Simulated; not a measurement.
# FeB₂: a line through an energy map

Aim: follow the energy of FeB2 (P6/mmm, No. 191; 3 atoms in the cell) along one coordinate, volume per atom, with the other held at total spin moment of the cell, held fixed = 0.000 μB.

Program: an electronic-structure code. Level of theory: DFT PBE, scalar-relativistic, plane waves, PAW. These are calculated values, not measurements.

29 further runs of the same task are left out: 1 that didn't finish, 28 set aside as unsound or not needed.

**1. The system as given**

Symmetry: P6/mmm, No. 191, hexagonal system. Conventional cell: a = 3.028 Å, b = 3.028 Å, c = 2.736 Å, α = 90.00°, β = 90.00°, γ = 120.00°. Fe (site symmetry 6/mmm) has 12 B at 2.22 Å as nearest neighbours. Around B (site symmetry -6m2) lie 3 B at 1.75 Å and 6 Fe at 2.22 Å.

As a file:

```cif
data_structure
_symmetry_space_group_name_H-M 'P6/mmm'
_symmetry_Int_Tables_number 191
_cell_length_a 3.0281
_cell_length_b 3.0281
_cell_length_c 2.7361
_cell_angle_alpha 90.000
_cell_angle_beta 90.000
_cell_angle_gamma 120.000
_cell_volume 21.73
loop_
_atom_site_label
_atom_site_type_symbol
_atom_site_symmetry_multiplicity
_atom_site_Wyckoff_symbol
_atom_site_fract_x
_atom_site_fract_y
_atom_site_fract_z
_atom_site_occupancy
Fe1 Fe 1 a 0.00000 0.00000 0.00000 1
B1 B 2 d 0.33333 0.66667 0.50000 1
```

It is the result of an earlier relaxation at this level (volume 7.24 Å³/atom; gap on the mesh: none (metal), site moments up to 0.7 μB).

**2. What is varied**

The energy is mapped over volume and a fixed ferromagnetic moment.

- volume per atom: 7 values from 5.94 to 8.55 Å³
- total spin moment of the cell, held fixed: 9 values from 0.000 to 3.000 μB

Nothing else is relaxed (shape and fractional coordinates fixed). Points are written as (first, second).

**3. The run at (5.94 Å³, 0.000 μB)**

The input, input.yaml:

```yaml
crystal:
  lattice:
    - [2.8342964566, 0.0, 0.0]
    - [-1.4171482283, 2.4545727333, 0.0]
    - [0.0, 0.0, 2.5610225391]
  atoms:
    - { symbol: Fe, position: [0.0, 0.0, 0.0] }
    - { symbol: B, position: [0.3333333333, 0.6666666667, 0.5] }
    - { symbol: B, position: [0.6666666667, 0.3333333333, 0.5] }
basis:
  ecutwfc: 520.0
kpoints:
  mp_grid: { grid: [18, 18, 16] }
hamiltonian:
  xc: pbe
scf:
  occupations: { method: gaussian, width: 0.15 }
  lower_state_search: "off"
output:
  forces: true
  stress: true
  eigenvalues: true
```

Command:

```bash
$ dft run input.yaml --threads 2 --pin off --max-ram 4096MiB --backend cpu --events-out ev --progress --plain --runs-dir out
```

Standard output (excerpt; [...] marks lines left out):

```text
Warning: RAYON_NUM_THREADS=2 ignored (pool sized by the plan → 2); use --threads N
[...]
Pseudopotentials: kind: paw
Pseudopotential: Fe, paw, valence charge 16, recommended cutoff 420 eV (normal), Fe.paw
Pseudopotential: B, paw, valence charge 3, recommended cutoff 420 eV (normal), B.paw
Functional definition: PBE
[...]
Crystal: 3 atoms, lattice volume = 17.817 Å³
Basis set: ecut = 520 eV, 465 PW (Γ), exchange–correlation on 48×48×40 points (8 copies of the dense FFT grid, shifted against one another)
Bands: 15, of which v1, the nominal top of the filled ones, is band 11 counted from 1 (10 counted from 0)
Symmetry: 24 space group operations
Space group: P6/mmm (ITA 191), of the structure as read, at distance tolerance 2.6e-5 Å
k-points: 333 of 5184
[...]
SCF iter   1: F=—  HF=-4791.569508 eV  |F-HF|=—  |Δ(HF+E_count)|=         —  Δρ=1.51e-2  dr2=2.20e-2  ethr=1.77e-3  ⟨swp⟩=4.6  Hψ=22580  notcnv=0
[...]
SCF iter   6: F=-4791.564514 eV  HF=-4791.564514 eV  |F-HF|=2.02e-8  |Δ(HF+E_count)|=   2.02e-7  Δρ=2.31e-5  dr2=2.41e-8  ethr=4.55e-10  ⟨swp⟩=3.4  Hψ=22640  notcnv=0
[...]
SCF converged after 6 iterations
Free energy (F): -4791.564514 eV
[...]
E sigma→0 (E₀):  -4791.551739 eV
Entropy (-TS):   -0.025550 eV (-8.517 meV/atom)
Fermi energy:    21.776462 eV
[...]
--- Forces (eV/Å), atoms counted from 1 ---
  atom   1  Fe     0.00000000    -0.00000000     0.00000000
  atom   2  B      0.00000000    -0.00000000    -0.00000000
  atom   3  B      0.00000000     0.00000000     0.00000000
[...]
--- Stress (GPa, compression-positive) ---
       94.697493       0.000000      -0.000000
        0.000000      94.697493      -0.000000
       -0.000000      -0.000000      70.532697
  P = ⅓ Tr σ = 86.6426 GPa (866.426 kbar)
--- Band table (eV; the first three rows and the last of 333) ---
  k-point 0: bands = ["-65.6174", "-31.8457", "-31.6391", "-31.6391", "4.6335", "15.9698", "15.9698", "17.1661", "20.6300", "20.6300", "20.6417", "24.7224", "24.7224", "26.3245", "26.3245"]
[...]
```

It took 2.8 s on 2 threads of Arm Neoverse V2, shared host; peak memory 0.39 GiB.

**4. Grid point (6.37 Å³, 0.000 μB)**

Changes to input.yaml since step 3:

```diff
@@ -2,5 +2,5 @@
   lattice:
-    - [2.8342964566, 0.0, 0.0]
-    - [-1.4171482283, 2.4545727333, 0.0]
-    - [0.0, 0.0, 2.5610225391]
+    - [2.9017197893, 0.0, 0.0]
+    - [-1.4508598947, 2.5129630522, 0.0]
+    - [0.0, 0.0, 2.6219451269]
   atoms:
```

Command:

```bash
$ dft run input.yaml --threads 2 --pin off --max-ram 4096MiB --backend cpu --events-out ev --progress --plain --runs-dir out
```

Standard output (excerpt; [...] marks lines left out):

```text
Warning: RAYON_NUM_THREADS=2 ignored (pool sized by the plan → 2); use --threads N
[...]
Pseudopotentials: kind: paw
Pseudopotential: Fe, paw, valence charge 16, recommended cutoff 420 eV (normal), Fe.paw
Pseudopotential: B, paw, valence charge 3, recommended cutoff 420 eV (normal), B.paw
Functional definition: PBE
[...]
Crystal: 3 atoms, lattice volume = 19.119 Å³
Basis set: ecut = 520 eV, 525 PW (Γ), exchange–correlation on 48×48×40 points (8 copies of the dense FFT grid, shifted against one another)
Bands: 15, of which v1, the nominal top of the filled ones, is band 11 counted from 1 (10 counted from 0)
Symmetry: 24 space group operations
Space group: P6/mmm (ITA 191), of the structure as read, at distance tolerance 2.7e-5 Å
k-points: 333 of 5184
[...]
SCF iter   1: F=—  HF=-4792.109104 eV  |F-HF|=—  |Δ(HF+E_count)|=         —  Δρ=1.38e-2  dr2=2.35e-2  ethr=1.77e-3  ⟨swp⟩=4.3  Hψ=22251  notcnv=0
[...]
SCF iter   6: F=-4792.104140 eV  HF=-4792.104140 eV  |F-HF|=5.34e-8  |Δ(HF+E_count)|=   1.14e-8  Δρ=2.11e-5  dr2=4.53e-8  ethr=4.55e-10  ⟨swp⟩=5.9  Hψ=23675  notcnv=0
[...]
SCF converged after 6 iterations
Free energy (F): -4792.104140 eV
[...]
E sigma→0 (E₀):  -4792.090147 eV
Entropy (-TS):   -0.027985 eV (-9.328 meV/atom)
Fermi energy:    20.136267 eV
[...]
--- Forces (eV/Å), atoms counted from 1 ---
  atom   1  Fe    -0.00000000     0.00000000     0.00000000
  atom   2  B      0.00000000    -0.00000000     0.00000000
  atom   3  B      0.00000000     0.00000000     0.00000000
[...]
--- Stress (GPa, compression-positive) ---
       53.115933      -0.000000       0.000000
        0.000000      53.115933       0.000000
        0.000000       0.000000      38.309046
  P = ⅓ Tr σ = 48.1803 GPa (481.803 kbar)
--- Band table (eV; the first three rows and the last of 333) ---
  k-point 0: bands = ["-67.1356", "-33.3623", "-33.1577", "-33.1577", "3.6573", "14.7883", "14.7883", "15.9781", "19.0906", "19.0906", "19.1056", "22.8695", "22.8695", "24.5179", "24.5179"]
[...]
```

It took 2.8 s on 2 threads of Arm Neoverse V2, shared host; peak memory 0.39 GiB.

**5. The run at (6.81 Å³, 0.000 μB)**

Changes to input.yaml since step 4:

```diff
@@ -2,5 +2,5 @@
   lattice:
-    - [2.9017197893, 0.0, 0.0]
-    - [-1.4508598947, 2.5129630522, 0.0]
-    - [0.0, 0.0, 2.6219451269]
+    - [2.9662927783, 0.0, 0.0]
+    - [-1.4831463891, 2.5688849011, 0.0]
+    - [0.0, 0.0, 2.6802921921]
   atoms:
```

Command:

```bash
$ dft run input.yaml --threads 2 --pin off --max-ram 4096MiB --backend cpu --events-out ev --progress --plain --runs-dir out
```

Standard output (excerpt; [...] marks lines left out):

```text
Warning: RAYON_NUM_THREADS=2 ignored (pool sized by the plan → 2); use --threads N
[...]
Pseudopotentials: kind: paw
Pseudopotential: Fe, paw, valence charge 16, recommended cutoff 420 eV (normal), Fe.paw
Pseudopotential: B, paw, valence charge 3, recommended cutoff 420 eV (normal), B.paw
Functional definition: PBE
[...]
Crystal: 3 atoms, lattice volume = 20.424 Å³
Basis set: ecut = 520 eV, 573 PW (Γ), exchange–correlation on 48×48×40 points (8 copies of the dense FFT grid, shifted against one another)
Bands: 15, of which v1, the nominal top of the filled ones, is band 11 counted from 1 (10 counted from 0)
Symmetry: 24 space group operations
Space group: P6/mmm (ITA 191), of the structure as read, at distance tolerance 2.7e-5 Å
k-points: 333 of 5184
[...]
SCF iter   1: F=—  HF=-4792.380506 eV  |F-HF|=—  |Δ(HF+E_count)|=         —  Δρ=1.26e-2  dr2=2.33e-2  ethr=1.77e-3  ⟨swp⟩=4.3  Hψ=22151  notcnv=0
[...]
SCF iter   6: F=-4792.375650 eV  HF=-4792.375650 eV  |F-HF|=2.62e-9  |Δ(HF+E_count)|=   2.16e-8  Δρ=1.11e-5  dr2=7.22e-9  ethr=4.55e-10  ⟨swp⟩=5.9  Hψ=24088  notcnv=0
[...]
SCF converged after 6 iterations
Free energy (F): -4792.375650 eV
[...]
E sigma→0 (E₀):  -4792.360435 eV
Entropy (-TS):   -0.030429 eV (-10.143 meV/atom)
Fermi energy:    18.686312 eV
[...]
--- Forces (eV/Å), atoms counted from 1 ---
  atom   1  Fe    -0.00000000     0.00000000     0.00000000
  atom   2  B     -0.00000000     0.00000000    -0.00000000
  atom   3  B      0.00000000    -0.00000000     0.00000000
[...]
--- Stress (GPa, compression-positive) ---
       22.332539      -0.000000      -0.000000
       -0.000000      22.332539      -0.000000
       -0.000000      -0.000000      15.134987
  P = ⅓ Tr σ = 19.9334 GPa (199.334 kbar)
--- Band table (eV; the first three rows and the last of 333) ---
  k-point 0: bands = ["-68.4847", "-34.7074", "-34.5065", "-34.5065", "2.8183", "13.7379", "13.7379", "14.9166", "17.7273", "17.7273", "17.7508", "21.2324", "21.2324", "22.9239", "22.9239"]
[...]
```

Wall time 2.9 s (2 threads of Arm Neoverse V2, shared host); peak memory 0.4 GiB.

**6. The run at (7.24 Å³, 0.000 μB)**

Changes to input.yaml since step 5:

```diff
@@ -2,5 +2,5 @@
   lattice:
-    - [2.9662927783, 0.0, 0.0]
-    - [-1.4831463891, 2.5688849011, 0.0]
-    - [0.0, 0.0, 2.6802921921]
+    - [3.0281025232, 0.0, 0.0]
+    - [-1.5140512616, 2.6224137103, 0.0]
+    - [0.0, 0.0, 2.7361424365]
   atoms:
```

Command:

```bash
$ dft run input.yaml --threads 2 --pin off --max-ram 4096MiB --backend cpu --events-out ev --progress --plain --runs-dir out
```

Standard output (excerpt; [...] marks lines left out):

```text
Warning: RAYON_NUM_THREADS=2 ignored (pool sized by the plan → 2); use --threads N
[...]
Pseudopotentials: kind: paw
Pseudopotential: Fe, paw, valence charge 16, recommended cutoff 420 eV (normal), Fe.paw
Pseudopotential: B, paw, valence charge 3, recommended cutoff 420 eV (normal), B.paw
Functional definition: PBE
[...]
Crystal: 3 atoms, lattice volume = 21.728 Å³
Basis set: ecut = 520 eV, 587 PW (Γ), exchange–correlation on 48×48×48 points (8 copies of the dense FFT grid, shifted against one another)
Bands: 15, of which v1, the nominal top of the filled ones, is band 11 counted from 1 (10 counted from 0)
Symmetry: 24 space group operations
Space group: P6/mmm (ITA 191), of the structure as read, at distance tolerance 2.8e-5 Å
k-points: 333 of 5184
[...]
SCF iter   1: F=—  HF=-4792.452771 eV  |F-HF|=—  |Δ(HF+E_count)|=         —  Δρ=1.08e-2  dr2=1.94e-2  ethr=1.77e-3  ⟨swp⟩=4.2  Hψ=22021  notcnv=0
[...]
SCF iter   6: F=-4792.448932 eV  HF=-4792.448932 eV  |F-HF|=6.60e-9  |Δ(HF+E_count)|=   9.74e-9  Δρ=8.84e-6  dr2=7.47e-9  ethr=4.55e-10  ⟨swp⟩=5.3  Hψ=22935  notcnv=0
[...]
SCF converged after 6 iterations
Free energy (F): -4792.448932 eV
[...]
E sigma→0 (E₀):  -4792.432501 eV
Entropy (-TS):   -0.032862 eV (-10.954 meV/atom)
Fermi energy:    17.398665 eV
[...]
--- Forces (eV/Å), atoms counted from 1 ---
  atom   1  Fe     0.00000000     0.00000000     0.00000000
  atom   2  B      0.00000000    -0.00000000     0.00000000
  atom   3  B     -0.00000000     0.00000000     0.00000000
[...]
--- Stress (GPa, compression-positive) ---
       -0.533842      -0.000000       0.000000
       -0.000000      -0.533842       0.000000
        0.000000       0.000000      -1.552562
  P = ⅓ Tr σ = -0.8734 GPa (-8.734 kbar)
--- Band table (eV; the first three rows and the last of 333) ---
  k-point 0: bands = ["-69.6878", "-35.9057", "-35.7092", "-35.7092", "2.0922", "12.8007", "12.8007", "13.9642", "16.5145", "16.5145", "16.5502", "19.7797", "19.7797", "21.5110", "21.5110"]
[...]
```

Run time: 3 s. Hardware: 2 threads of Arm Neoverse V2, shared host; peak memory 0.41 GiB.

**7. Grid point (8.11 Å³, 0.000 μB)**

Changes to input.yaml since step 6:

```diff
@@ -2,5 +2,5 @@
   lattice:
-    - [3.0281025232, 0.0, 0.0]
-    - [-1.5140512616, 2.6224137103, 0.0]
-    - [0.0, 0.0, 2.7361424365]
+    - [3.1447308374, 0.0, 0.0]
+    - [-1.5723654187, 2.7234167933, 0.0]
+    - [0.0, 0.0, 2.8415258168]
   atoms:
```

Command:

```bash
$ dft run input.yaml --threads 2 --pin off --max-ram 4096MiB --backend cpu --events-out ev --progress --plain --runs-dir out
```

Standard output (excerpt; [...] marks lines left out):

```text
[...]
SCF converged after 6 iterations
Free energy (F): -4792.194670 eV
[...]
E sigma→0 (E₀):  -4792.175819 eV
Entropy (-TS):   -0.037701 eV (-12.567 meV/atom)
Fermi energy:    15.206800 eV
[...]
--- Forces (eV/Å), atoms counted from 1 ---
  atom   1  Fe    -0.00000000     0.00000000     0.00000000
  atom   2  B     -0.00000000     0.00000000     0.00000000
  atom   3  B     -0.00000000    -0.00000000     0.00000000
[...]
--- Stress (GPa, compression-positive) ---
      -30.382636       0.000000       0.000000
        0.000000     -30.382636       0.000000
        0.000000       0.000000     -22.296484
  P = ⅓ Tr σ = -27.6873 GPa (-276.873 kbar)
--- Band table (eV; the first three rows and the last of 333) ---
  k-point 0: bands = ["-71.7452", "-37.9530", "-37.7661", "-37.7661", "0.8963", "11.1951", "11.1951", "12.3200", "14.4454", "14.4454", "14.5124", "17.3102", "17.3102", "19.1109", "19.1109"]
[...]
```

It took 3.3 s on 2 threads of Arm Neoverse V2, shared host; peak memory 0.42 GiB.

**8. Point (8.55 Å³, 0.000 μB)**

Changes to input.yaml since step 7:

```diff
@@ -2,5 +2,5 @@
   lattice:
-    - [3.1447308374, 0.0, 0.0]
-    - [-1.5723654187, 2.7234167933, 0.0]
-    - [0.0, 0.0, 2.8415258168]
+    - [3.1998414626, 0.0, 0.0]
+    - [-1.5999207313, 2.7711439947, 0.0]
+    - [0.0, 0.0, 2.8913228496]
   atoms:
```

Command:

```bash
$ dft run input.yaml --threads 2 --pin off --max-ram 4096MiB --backend cpu --events-out ev --progress --plain --runs-dir out
```

Standard output (excerpt; [...] marks lines left out):

```text
[...]
SCF converged after 6 iterations
Free energy (F): -4791.933814 eV
[...]
E sigma→0 (E₀):  -4791.913758 eV
Entropy (-TS):   -0.040111 eV (-13.370 meV/atom)
Fermi energy:    14.267873 eV
[...]
--- Forces (eV/Å), atoms counted from 1 ---
  atom   1  Fe     0.00000000     0.00000000     0.00000000
  atom   2  B      0.00000000     0.00000000    -0.00000000
  atom   3  B     -0.00000000    -0.00000000     0.00000000
[...]
--- Stress (GPa, compression-positive) ---
      -39.875995       0.000000      -0.000000
       -0.000000     -39.875995      -0.000000
       -0.000000      -0.000000     -28.494170
  P = ⅓ Tr σ = -36.0821 GPa (-360.821 kbar)
--- Band table (eV; the first three rows and the last of 333) ---
  k-point 0: bands = ["-72.6296", "-38.8325", "-38.6506", "-38.6506", "0.3993", "10.5034", "10.5034", "11.6060", "13.5570", "13.5570", "13.6416", "16.2540", "16.2540", "18.0845", "18.0845"]
[...]
```

It took 3.5 s on 2 threads of Arm Neoverse V2, shared host; peak memory 0.42 GiB.

**9. Results**

```
volume per atom (Å³)  step  energy (meV/atom)  pressure (GPa)
                5.94     3                295              87
                6.37     4                115              48
                6.81     5                 24              20
                7.24     6                  0              −1
                7.68     –                 24             −16
                8.11     7                 85             −28
                8.55     8                172             −36
```

Energies count from the lowest point of the line. Rows without a step come from runs not printed here or follow by symmetry.

**Reading.** Along the line the energy is lowest at 7.24 Å³. A parabola through the lowest point and its two neighbours puts the minimum at 7.243 Å³, with a curvature of about 260 meV/atom per (Å³)². The well is lopsided: two grid steps out, the energy rises by 115 meV/atom towards smaller values and 85 meV/atom towards larger ones. The highest point computed, at 5.94 Å³, lies 295 meV/atom above the lowest. This is one cut through a surface in two coordinates; the map's lowest point lies off it. 
